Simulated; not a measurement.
# Li: what a guessed cell relaxes into, part 2 of 3

Where does this trial cell of Li go when cell and atoms are let free?

DFT PBE, scalar-relativistic, plane waves, PAW.

**3. Full relaxation**

The input, input.yaml:

```yaml
crystal:
  lattice:
    - [3.76543286, 0.0, 0.0]
    - [0.0, 7.49662047, 0.0]
    - [0.0, 0.0, 5.29129397]
  atoms:
    - { symbol: Li, position: [0.252459, 0.622033, 0.0] }
    - { symbol: Li, position: [0.230227, 0.63347101, 0.5] }
    - { symbol: Li, position: [0.747541, 0.377967, 0.0] }
    - { symbol: Li, position: [0.769773, 0.36652899, 0.5] }
    - { symbol: Li, position: [0.247541, 0.122033, 0.5] }
    - { symbol: Li, position: [0.269773, 0.13347101, 0.0] }
    - { symbol: Li, position: [0.730227, 0.86652899, 0.0] }
    - { symbol: Li, position: [0.752459, 0.877967, 0.5] }
basis:
  ecutwfc: 420
kpoints:
  mp_grid: { grid: [10, 6, 8] }
hamiltonian:
  xc: pbe
scf:
  occupations: { method: gaussian, width: 0.1 }
output:
  forces: true
  stress: true
  eigenvalues: true
  write_density: true
  write_potential: true
  elf: true
  volumetric_format: npy
relax:
  adjacent_minimum: "off"
  f_tol: 0.01
  max_steps: 80
  cell: { stress_tol: 0.05 }
```

Command:

```console
$ dft run input.yaml --threads 1 --pin off --max-ram 2560MiB --backend cpu --events-out ev --progress --plain --runs-dir out
```

Output:

```text
Warning: RAYON_NUM_THREADS=1 ignored (pool sized by the plan → 1); use --threads N
Engine: dft, x86_64-unknown-linux-gnu
Pseudopotentials: kind: paw
Pseudopotential: Li, paw, valence charge 3, recommended cutoff 420 eV (normal), Li.paw
Functional definition: PBE
  parameter kappa = 0.804
  parameter beta = 0.06672455060314922
  exchange = pbe_x(kappa = kappa, mu = beta*pi^2/3)
  correlation = pbe_c(beta = beta)
Crystal: 8 atoms, lattice volume = 149.363 Å³
Basis set: ecut = 420 eV, 2917 PW (Γ), exchange–correlation on 54×108×72 points (8 copies of the dense FFT grid, shifted against one another)
Bands: 20, of which v1, the nominal top of the filled ones, is band 12 counted from 1 (11 counted from 0)
Symmetry: 8 space group operations
Space group: Pnnm (ITA 58), of the structure as read, at distance tolerance 5.3e-5 Å
k-points: 120 of 480
Non-local potential: Li, projectors of the file, l = 0: 3, l = 1: 2, l = 2: 1
PAW form: soft (Blöchl's): semilocal exchange-correlation on the pseudo side does not see the compensation charge
PAW one-centre angular grid: Li, 110 points (default); XC on 64 Gauss nodes
Initial density: superposition of atomic densities (neutral atoms: chi_scale 0, normalization atom), corrected by the library's trained network
Initial wavefunctions: pseudopotential atomic-orbital guess
Functional: x = pbe(κ = 0.804, μ = 0.2195149727645171), c = pbe(β = 0.06672455060314922)
SCF iter   1: F=—  HF=-1636.445920 eV  |F-HF|=—  |Δ(HF+E_count)|=         —  Δρ=5.86e-4  dr2=4.58e-4  ethr=1.77e-3  ⟨swp⟩=5.0  Hψ=10338  notcnv=0  defer=7
preconditioner: auto → Kerker (q_TF=auto, 2.012 Å⁻¹)  [metal: Δε(μ)=0.007 eV  Ē_g=4.169 eV  σ=0.100 eV  W_gap=0.04  n_scr=16 (ndim 8)  ℏωp=8.6 eV  f_vac=0.000  D(μ)=3.50/eV (n_scr^D=24)]
SCF iter   2: F=—  HF=-1636.445368 eV  |F-HF|=—  |Δ(HF+E_count)|=   5.52e-4  Δρ=3.66e-4  dr2=2.04e-4  ethr=1.91e-6  ⟨swp⟩=1.3  Hψ=3521  notcnv=0  defer=10
SCF iter   3: F=—  HF=-1636.445461 eV  |F-HF|=—  |Δ(HF+E_count)|=   9.25e-5  Δρ=5.25e-5  dr2=5.86e-6  ethr=8.49e-7  ⟨swp⟩=2.0  Hψ=2591  notcnv=0  defer=10
SCF iter   4: F=—  HF=-1636.445425 eV  |F-HF|=—  |Δ(HF+E_count)|=   3.57e-5  Δρ=1.16e-5  dr2=1.02e-7  ethr=2.44e-8  ⟨swp⟩=1.3  Hψ=2279  notcnv=0  defer=10
iter 5 did not close the SCF: its close was put off for the readings that it lacked (scf_convergence_deferred on its scf_iter line)
SCF iter   5: F=-1636.445425 eV  HF=-1636.445425 eV  |F-HF|=2.71e-9  |Δ(HF+E_count)|=   2.28e-7  Δρ=1.68e-6  dr2=3.79e-9  ethr=4.25e-10  ⟨swp⟩=2.1  Hψ=2708  notcnv=0  defer=10
SCF iter   6: F=-1636.445425 eV  HF=-1636.445425 eV  |F-HF|=2.32e-11  |Δ(HF+E_count)|=   3.15e-9  Δρ=2.54e-7  dr2=1.54e-10  ethr=1.58e-11  ⟨swp⟩=6.5  Hψ=11432  notcnv=0
SCF 1 converged in 6 iterations: F = -1636.445425 eV  dr2 = 1.54e-10
relax step   1: F+E_penalty+E_count = -1636.44542513 eV  Δ(F+E_penalty+E_count) = +0.000e0 eV  max|allowed force component| = 1.879e-1 eV/Å  Δτ_max = 0.0000 Å  P = +1.293 GPa  Ω = 149.363 Å³  (6 SCF iters, dr2 threshold 1.00e-7 eV, accepted)
Crystal: 8 atoms, lattice volume = 157.785 Å³
Basis set: ecut = 420 eV, 3075 PW (Γ), exchange–correlation on 54×108×72 points (8 copies of the dense FFT grid, shifted against one another)
Initial density: handed on by an earlier stage of this run
Initial wavefunctions: those handed on with the density
iter 1 solved again at ethr=1.03e-4 eV; its pass at ethr=3.10e-3 eV (dr2=2.48e-2 eV) is discarded
SCF iter   1: F=—  HF=-1636.483657 eV  |F-HF|=—  |Δ(HF+E_count)|=         —  Δρ=2.23e-3  dr2=2.51e-2  ethr=1.03e-4  ⟨swp⟩=1.1  Hψ=15251  notcnv=0
preconditioner: auto → Kerker (q_TF=auto, 1.993 Å⁻¹)  [metal: Δε(μ)=0.002 eV  Ē_g=4.028 eV  σ=0.100 eV  W_gap=0.01  n_scr=16 (ndim 8)  ℏωp=8.4 eV  f_vac=0.000  D(μ)=3.62/eV (n_scr^D=24)]
SCF iter   2: F=—  HF=-1636.479300 eV  |F-HF|=—  |Δ(HF+E_count)|=   4.36e-3  Δρ=1.49e-3  dr2=1.15e-2  ethr=1.03e-4  ⟨swp⟩=1.0  Hψ=2400  notcnv=0
SCF iter   3: F=—  HF=-1636.476122 eV  |F-HF|=—  |Δ(HF+E_count)|=   3.18e-3  Δρ=1.36e-4  dr2=5.82e-5  ethr=4.81e-5  ⟨swp⟩=1.8  Hψ=2704  notcnv=0
SCF iter   4: F=—  HF=-1636.476078 eV  |F-HF|=—  |Δ(HF+E_count)|=   4.48e-5  Δρ=4.03e-5  dr2=4.50e-6  ethr=2.42e-7  ⟨swp⟩=2.2  Hψ=2866  notcnv=0
SCF iter   5: F=-1636.476077 eV  HF=-1636.476077 eV  |F-HF|=1.17e-7  |Δ(HF+E_count)|=   3.19e-7  Δρ=8.72e-6  dr2=2.93e-7  ethr=3.33e-9  ⟨swp⟩=9.3  Hψ=15333  notcnv=0
SCF 2 converged in 5 iterations: F = -1636.476077 eV  dr2 = 2.93e-7
relax step   2: F+E_penalty+E_count = -1636.47607717 eV  Δ(F+E_penalty+E_count) = -3.065e-2 eV  max|allowed force component| = 2.404e-1 eV/Å  Δτ_max = 0.1972 Å  P = +0.491 GPa  Ω = 157.785 Å³  energy of the carried Pulay correction = -6.122e-5 eV  (5 SCF iters, dr2 threshold 8.00e-7 eV, accepted)
Crystal: 8 atoms, lattice volume = 163.463 Å³
Basis set: ecut = 420 eV, 3203 PW (Γ), exchange–correlation on 54×108×72 points (8 copies of the dense FFT grid, shifted against one another)
iter 1 solved again at ethr=2.29e-5 eV; its pass at ethr=3.10e-3 eV (dr2=5.49e-3 eV) is discarded
SCF iter   1: F=—  HF=-1636.546168 eV  |F-HF|=—  |Δ(HF+E_count)|=         —  Δρ=1.08e-3  dr2=5.54e-3  ethr=2.29e-5  ⟨swp⟩=1.1  Hψ=15172  notcnv=0
preconditioner: auto → Kerker (q_TF=auto, 1.982 Å⁻¹)  [metal: Δε(μ)=0.004 eV  Ē_g=3.945 eV  σ=0.100 eV  W_gap=0.02  n_scr=16 (ndim 8)  ℏωp=8.2 eV  f_vac=0.000  D(μ)=3.69/eV (n_scr^D=24)]
SCF iter   2: F=—  HF=-1636.545148 eV  |F-HF|=—  |Δ(HF+E_count)|=   1.02e-3  Δρ=7.30e-4  dr2=2.63e-3  ethr=2.29e-5  ⟨swp⟩=1.0  Hψ=2400  notcnv=0
SCF iter   3: F=—  HF=-1636.544425 eV  |F-HF|=—  |Δ(HF+E_count)|=   7.23e-4  Δρ=8.22e-5  dr2=2.97e-5  ethr=1.09e-5  ⟨swp⟩=1.5  Hψ=2596  notcnv=0
SCF iter   4: F=—  HF=-1636.544412 eV  |F-HF|=—  |Δ(HF+E_count)|=   1.36e-5  Δρ=1.83e-5  dr2=1.02e-6  ethr=1.24e-7  ⟨swp⟩=2.1  Hψ=2823  notcnv=0
SCF iter   5: F=-1636.544412 eV  HF=-1636.544412 eV  |F-HF|=3.93e-8  |Δ(HF+E_count)|=   1.42e-7  Δρ=5.01e-6  dr2=9.97e-8  ethr=3.33e-9  ⟨swp⟩=8.8  Hψ=14829  notcnv=0
SCF 3 converged in 5 iterations: F = -1636.544412 eV  dr2 = 9.97e-8
relax step   3: F+E_penalty+E_count = -1636.54441160 eV  Δ(F+E_penalty+E_count) = -6.833e-2 eV  max|allowed force component| = 7.228e-3 eV/Å  Δτ_max = 0.0981 Å  P = -0.025 GPa  Ω = 163.463 Å³  energy of the carried Pulay correction = -1.006e-4 eV  (5 SCF iters, dr2 threshold 8.00e-7 eV, accepted)
[... from here on, the SCF cycles and remarks between the steps are left out ...]
relax step   4: F+E_penalty+E_count = -1636.54533510 eV  Δ(F+E_penalty+E_count) = -9.235e-4 eV  max|allowed force component| = 5.357e-3 eV/Å  Δτ_max = 0.0010 Å  P = -0.015 GPa  Ω = 163.312 Å³  energy of the carried Pulay correction = -9.961e-5 eV  (3 SCF iters, dr2 threshold 1.48e-8 eV, accepted)
relax step   5: F+E_penalty+E_count = -1636.54883808 eV  Δ(F+E_penalty+E_count) = -3.503e-3 eV  max|allowed force component| = 2.844e-3 eV/Å  Δτ_max = 0.0038 Å  P = +0.010 GPa  Ω = 162.936 Å³  energy of the carried Pulay correction = -9.704e-5 eV  (3 SCF iters, dr2 threshold 5.41e-8 eV, accepted)
relax step   6: F+E_penalty+E_count = -1636.56397058 eV  Δ(F+E_penalty+E_count) = -1.513e-2 eV  max|allowed force component| = 1.759e-2 eV/Å  Δτ_max = 0.0060 Å  P = +0.066 GPa  Ω = 162.215 Å³  energy of the carried Pulay correction = -9.209e-5 eV  (3 SCF iters, dr2 threshold 1.52e-7 eV, accepted)
relax step   7: F+E_penalty+E_count = -1636.62385167 eV  Δ(F+E_penalty+E_count) = -5.988e-2 eV  max|allowed force component| = 2.982e-2 eV/Å  Δτ_max = 0.0034 Å  P = +0.164 GPa  Ω = 161.015 Å³  energy of the carried Pulay correction = -8.382e-5 eV  (3 SCF iters, dr2 threshold 8.00e-7 eV, accepted)
relax step   8: F+E_penalty+E_count = -1636.71559033 eV  Δ(F+E_penalty+E_count) = -9.174e-2 eV  max|allowed force component| = 1.557e-2 eV/Å  Δτ_max = 0.0058 Å  P = +0.200 GPa  Ω = 160.055 Å³  energy of the carried Pulay correction = -7.715e-5 eV  (3 SCF iters, dr2 threshold 8.00e-7 eV, accepted)
relax step   9: F+E_penalty+E_count = -1636.81251300 eV  Δ(F+E_penalty+E_count) = -9.692e-2 eV  max|allowed force component| = 8.927e-3 eV/Å  Δτ_max = 0.0035 Å  P = +0.209 GPa  Ω = 159.444 Å³  energy of the carried Pulay correction = -7.289e-5 eV  (4 SCF iters, dr2 threshold 8.00e-7 eV, accepted)
relax step  10: F+E_penalty+E_count = -1636.86427368 eV  Δ(F+E_penalty+E_count) = -5.176e-2 eV  max|allowed force component| = 1.670e-2 eV/Å  Δτ_max = 0.0022 Å  P = +0.187 GPa  Ω = 159.463 Å³  energy of the carried Pulay correction = -7.302e-5 eV  (3 SCF iters, dr2 threshold 8.00e-7 eV, accepted)
relax step  11: F+E_penalty+E_count = -1636.93226173 eV  Δ(F+E_penalty+E_count) = -6.799e-2 eV  max|allowed force component| = 6.994e-3 eV/Å  Δτ_max = 0.0073 Å  P = +0.201 GPa  Ω = 158.541 Å³  energy of the carried Pulay correction = -6.655e-5 eV  (4 SCF iters, dr2 threshold 8.00e-7 eV, accepted)
relax step  12: F+E_penalty+E_count = -1636.94869552 eV  Δ(F+E_penalty+E_count) = -1.643e-2 eV  max|allowed force component| = 1.721e-3 eV/Å  Δτ_max = 0.0041 Å  P = +0.047 GPa  Ω = 159.630 Å³  energy of the carried Pulay correction = -7.418e-5 eV  (4 SCF iters, dr2 threshold 8.00e-7 eV, accepted)
relax step  13: F+E_penalty+E_count = -1636.95041827 eV  Δ(F+E_penalty+E_count) = -1.723e-3 eV  max|allowed force component| = 1.253e-4 eV/Å  Δτ_max = 0.0016 Å  P = -0.012 GPa  Ω = 159.911 Å³  energy of the carried Pulay correction = -7.615e-5 eV  (3 SCF iters, dr2 threshold 2.49e-7 eV, accepted)
relax step  14: F+E_penalty+E_count = -1636.95047285 eV  Δ(F+E_penalty+E_count) = -5.458e-5 eV  max|allowed force component| = 5.741e-5 eV/Å  Δτ_max = 0.0001 Å  P = -0.001 GPa  Ω = 159.843 Å³  energy of the carried Pulay correction = -7.568e-5 eV  (3 SCF iters, dr2 threshold 9.94e-9 eV, accepted)
relax step  15: F+E_penalty+E_count = -1636.97655871 eV  Δ(F+E_penalty+E_count) = -2.609e-2 eV  max|allowed force component| = 5.815e-5 eV/Å  Δτ_max = 0.0000 Å  P = +0.190 GPa  Ω = 159.843 Å³  stress off target by 5.13e-1 GPa  SCF on the basis re-selected at this cell (its energy is not comparable with the rows above)  (6 SCF iters)
relax step  16: F+E_penalty+E_count = -1636.98045287 eV  Δ(F+E_penalty+E_count) = -3.894e-3 eV  max|allowed force component| = 3.591e-5 eV/Å  Δτ_max = 0.0000 Å  P = +0.086 GPa  Ω = 161.043 Å³  energy of the carried Pulay correction = -9.581e-6 eV  (3 SCF iters, dr2 threshold 6.58e-7 eV, accepted)
relax step  17: F+E_penalty+E_count = -1636.98084993 eV  Δ(F+E_penalty+E_count) = -3.971e-4 eV  max|allowed force component| = 1.337e-4 eV/Å  Δτ_max = 0.0001 Å  P = +0.009 GPa  Ω = 161.995 Å³  energy of the carried Pulay correction = -1.791e-5 eV  (3 SCF iters, dr2 threshold 5.63e-8 eV, accepted)
iter 1 solved again at ethr=7.61e-10 eV; its pass at ethr=3.10e-3 eV (dr2=1.83e-7 eV) is discarded
SCF iter   1: F=—  HF=-1636.980866 eV  |F-HF|=—  |Δ(HF+E_count)|=         —  Δρ=6.40e-5  dr2=1.59e-7  ethr=7.61e-10  ⟨swp⟩=3.2  Hψ=17021  notcnv=0
SCF iter   2: F=—  HF=-1636.980856 eV  |F-HF|=—  |Δ(HF+E_count)|=   9.74e-6  Δρ=3.23e-5  dr2=4.25e-8  ethr=6.62e-10  ⟨swp⟩=2.0  Hψ=3893  notcnv=0
SCF iter   3: F=—  HF=-1636.980864 eV  |F-HF|=—  |Δ(HF+E_count)|=   7.97e-6  Δρ=9.56e-7  dr2=1.42e-9  ethr=1.77e-10  ⟨swp⟩=2.0  Hψ=3874  notcnv=0
SCF iter   4: F=—  HF=-1636.980864 eV  |F-HF|=—  |Δ(HF+E_count)|=   1.28e-9  Δρ=4.52e-7  dr2=3.52e-10  ethr=5.92e-12  ⟨swp⟩=1.2  Hψ=2527  notcnv=0
SCF iter   5: F=-1636.980864 eV  HF=-1636.980864 eV  |F-HF|=4.32e-12  |Δ(HF+E_count)|=  4.52e-10  Δρ=4.18e-8  dr2=1.64e-12  ethr=1.00e-12  ⟨swp⟩=3.2  Hψ=8558  notcnv=0
SCF 18 converged in 5 iterations: F = -1636.980864 eV  dr2 = 1.64e-12
relax step  18: F+E_penalty+E_count = -1636.98086413 eV  Δ(F+E_penalty+E_count) = -1.421e-5 eV  max|allowed force component| = 1.338e-4 eV/Å  Δτ_max = 0.0000 Å  P = +0.009 GPa  Ω = 161.995 Å³  stress off target by 3.60e-2 GPa  SCF on the basis re-selected at this cell (its energy is not comparable with the rows above)  (5 SCF iters)
basis re-selected at this cell: Δ(F+E_penalty+E_count) = -1.421e-5 eV, ΔP = -0.000 GPa vs the last step (what re-selecting the basis moved, of the pressure what is left beyond the Pulay correction that the steps carried, after the strain that the cell walked since its last selection, with what the two solves' SCF thresholds leave and, on support functions, any second-order correction that the steps lacked; it is no measure of the basis error at this ecutwfc). This SCF's stress stands 3.60e-2 GPa from its target on what of the cell is left free (relax.cell.stress_tol is 5.00e-2 GPa) and its largest allowed force component is 1.34e-4 eV/Å (relax.f_tol is 1.00e-2 eV/Å): within both
SCF converged after 5 iterations
Free energy (F): -1636.980864 eV
Harris-Foulkes:  -1636.980864 eV  (|F-HF|=4.32e-12)
Internal energy: -1636.961553 eV  (E = F + TS)
E sigma→0 (E₀):  -1636.971209 eV
Entropy (-TS):   -0.019311 eV (-2.414 meV/atom)
Fermi energy:    0.969546 eV
--- Per-component energies (eV) ---
  E_band       = -732.863352
  E_kinetic    = 169.684758
  E_local      = -1064.184005  (includes V_loc(G=0)·N_el)
  E_nonlocal   = -265.952190
  E_hartree    = 316.245334
  E_xc         = -80.584853
  E_vxc        = -103.735476  (∫ρ·V_xc dr)
  E_paw        = -168.109944  (= ΣΔE_a)
  E_vpaw       = -101.167252  (= ΣTr[D̂ρ^β])
  E_aug_tail   = 0.000149  (compensation charges beyond the density's cutoff)
  E_ewald      = -544.060801
  E_smearing   = -0.019311  (= −TS)
  E_closure    = 0.000000  (closes the sum)
  Σ components = -1636.980864   (vs F -1636.980864, Δ=0.00e0)
--- Forces (eV/Å), atoms counted from 1 ---
  atom   1  Li     0.00003801     0.00013376    -0.00000000
  atom   2  Li    -0.00000601    -0.00002046     0.00000000
  atom   3  Li    -0.00003801    -0.00013376     0.00000000
  atom   4  Li     0.00000601     0.00002046    -0.00000000
  atom   5  Li    -0.00003801     0.00013376     0.00000000
  atom   6  Li     0.00000601    -0.00002046    -0.00000000
  atom   7  Li    -0.00000601     0.00002046     0.00000000
  atom   8  Li     0.00003801    -0.00013376    -0.00000000
  max |Σ_I F_I| component: 0.00e0 eV/Å
--- Stress (GPa, compression-positive) ---
        0.036026      -0.000000       0.000000
       -0.000000       0.014917       0.000000
        0.000000       0.000000      -0.025017
  P = ⅓ Tr σ = 0.0086 GPa (0.086 kbar)
--- Band table (eV; the first three rows and the last of 120) ---
  k-point 0: bands = ["-45.6441", "-45.6249", "-45.6249", "-45.6240", "-45.6214", "-45.6038", "-45.6038", "-45.6029", "-2.5299", "0.3549", "0.5999", "0.6001", "0.8676", "3.0444", "3.8356", "4.3790", "4.3793", "4.7799", "4.9755", "4.9758"]
  k-point 1: bands = ["-45.6433", "-45.6241", "-45.6241", "-45.6232", "-45.6223", "-45.6046", "-45.6046", "-45.6037", "-2.4701", "0.0725", "0.6699", "0.6701", "0.9447", "3.4592", "3.7815", "3.7815", "3.8734", "4.3405", "5.0334", "5.1728"]
  k-point 2: bands = ["-45.6408", "-45.6247", "-45.6218", "-45.6218", "-45.6209", "-45.6069", "-45.6069", "-45.6060", "-2.2915", "-0.4958", "0.8790", "0.8792", "1.1754", "3.0064", "3.0064", "3.5384", "3.9839", "4.4246", "4.8608", "5.4021"]
  k-point 119: bands = ["-45.6187", "-45.6187", "-45.6187", "-45.6187", "-45.6187", "-45.6187", "-45.6187", "-45.6187", "0.3730", "0.3730", "0.3730", "0.3730", "0.3730", "0.3730", "0.3730", "0.3730", "7.0635", "7.0635", "7.0635", "7.0635"]
--- Relaxed structure (16 steps of the walk, 16 accepted, 2 SCFs on fresh bases) ---
  F+E_penalty+E_count = -1636.98086413 eV   max|allowed force component| = 1.338e-4 eV/Å   (the final SCF, on the basis selected at the relaxed cell)
  cell:  # Å, volume = 161.9947 Å³
    - [5.056731256123879, -1.1310538921044007e-32, -3.827066284096248e-33]
    - [-2.6599965721467607e-32, 5.908388705277722, 1.3605940686592123e-33]
    - [-5.377903020644692e-33, 9.603398251151235e-34, 5.4220305744241175]
  atoms:
    - { symbol: Li, position: [0.24999678638579542, 0.6249851147166852, -3.207317652110635e-50] }
    - { symbol: Li, position: [0.24999935394055806, 0.6249954757140235, 0.5000000000000001] }
    - { symbol: Li, position: [0.7500032136142047, 0.37501488528331484, 0.0] }
    - { symbol: Li, position: [0.7500006460594418, 0.37500452428597686, 0.5000000000000001] }
    - { symbol: Li, position: [0.25000321361420463, 0.1249851147166853, 0.5000000000000001] }
    - { symbol: Li, position: [0.250000646059442, 0.1249954757140232, 2.1382117680737565e-50] }
    - { symbol: Li, position: [0.7499993539405581, 0.8750045242859769, -4.276423536147513e-50] }
    - { symbol: Li, position: [0.7499967863857954, 0.875014885283315, 0.5000000000000001] }
```

It took 3.6 min on 1 thread of Intel Xeon 6975P-C (Granite Rapids), shared host; peak memory 0.74 GiB.

Relaxation path:

| step | E - E(step 1) (eV/cell) | largest force component (eV/Å) | pressure (GPa) | volume (Å³) |
| --- | --- | --- | --- | --- |
| 1 | 0.0000 | 0.1879 | 1.29 | 149.36 |
| 2 | -0.0307 | 0.2404 | 0.49 | 157.79 |
| 3 | -0.0990 | 0.0072 | -0.03 | 163.46 |
| 4 | -0.0999 | 0.0054 | -0.02 | 163.31 |
| 5 | -0.1034 | 0.0028 | 0.01 | 162.94 |
| 6 | -0.1185 | 0.0176 | 0.07 | 162.21 |
| 7 | -0.1784 | 0.0298 | 0.16 | 161.02 |
| 8 | -0.2702 | 0.0156 | 0.20 | 160.06 |
| 9 | -0.3671 | 0.0089 | 0.21 | 159.44 |
| 10 | -0.4188 | 0.0167 | 0.19 | 159.46 |
| 11 | -0.4868 | 0.0070 | 0.20 | 158.54 |
| 12 | -0.5033 | 0.0017 | 0.05 | 159.63 |
| 13 | -0.5050 | 0.0001 | -0.01 | 159.91 |
| 14 | -0.5050 | 0.0001 | 0.00 | 159.84 |
| 15 | -0.5311 | 0.0001 | 0.19 | 159.84 |
| 16 | -0.5350 | 0.0000 | 0.09 | 161.04 |
| 17 | -0.5354 | 0.0001 | 0.01 | 161.99 |
| 18 | -0.5354 | 0.0001 | 0.01 | 161.99 |

Step 1 is the start. Steps 15, 18 each repeat the geometry before them on a plane-wave basis chosen anew, so the energy can jump there without any move.

|  | before | after | change |
| --- | --- | --- | --- |
| a (Å) | 3.765 | 5.057 | +34.3 % |
| b (Å) | 7.497 | 5.908 | -21.2 % |
| c (Å) | 5.291 | 5.422 | +2.5 % |
| volume (Å³/atom) | 18.67 | 20.25 | +8.5 % |
| shortest distance (Å) | 2.568 | 2.711 | +5.6 % |
| space group (0.01 Å) | Pnnm | Cmmm | changed |

Density in a lattice plane of the grid's cell (edges 5.91 and 5.42 Å, at 0.250 of the third edge), which holds Li.

Ten even steps from ' ' (0.05 e/Å³) to '@' (8.33 e/Å³):
```
    ::==::                  ::==::              
                                                
                                                
                                                
                                                
                                                
                                                
    ::==::                  ::==::              
  ..**@@**..              ..**@@**..            
    ::==::                  ::==::              
                                                
                                                
                                                
                                                
                                                
                                                
    ::==::                  ::==::              
  ..**@@**..              ..**@@**..            
```
Columns run along the first of these edges and rows up along the second, over one cell in 24 and 18 even steps from the bottom left corner. Atoms in the plane (fractional): Li at (0.62, 0.00), Li at (0.62, 0.50), Li at (0.12, 0.50), Li at (0.12, 0.00).

ELF in the same plane.

Values, 12 rows by 12 columns:
```
0.03 0.48 0.52 0.04 0.48 0.46 0.03 0.48 0.52 0.04 0.48 0.46
0.29 0.05 0.05 0.30 0.64 0.63 0.29 0.05 0.05 0.30 0.64 0.63
0.58 0.38 0.38 0.57 0.69 0.68 0.58 0.38 0.38 0.57 0.69 0.68
0.29 0.05 0.05 0.30 0.64 0.63 0.29 0.05 0.05 0.30 0.64 0.63
0.03 0.48 0.52 0.04 0.48 0.46 0.03 0.48 0.52 0.04 0.48 0.46
0.00 0.97 0.98 0.06 0.38 0.35 0.00 0.97 0.98 0.06 0.38 0.35
0.03 0.48 0.52 0.04 0.48 0.46 0.03 0.48 0.52 0.04 0.48 0.46
0.29 0.05 0.05 0.30 0.64 0.63 0.29 0.05 0.05 0.30 0.64 0.63
0.58 0.38 0.38 0.57 0.69 0.68 0.58 0.38 0.38 0.57 0.69 0.68
0.29 0.05 0.05 0.30 0.64 0.63 0.29 0.05 0.05 0.30 0.64 0.63
0.03 0.48 0.52 0.04 0.48 0.46 0.03 0.48 0.52 0.04 0.48 0.46
0.00 0.97 0.98 0.06 0.38 0.35 0.00 0.97 0.98 0.06 0.38 0.35
```
Columns run along the first of these edges and rows up along the second, over one cell in 12 and 12 even steps from the bottom left corner. Atoms in the plane (fractional): Li at (0.62, 0.00), Li at (0.62, 0.50), Li at (0.12, 0.50), Li at (0.12, 0.00).

Both are smooth fields of the valence electrons: close to the nuclei they are not physical.

Outside the cores ELF peaks at 0.70 between the atoms, 2.1 Å from Li.

[end of part 2 of 3]
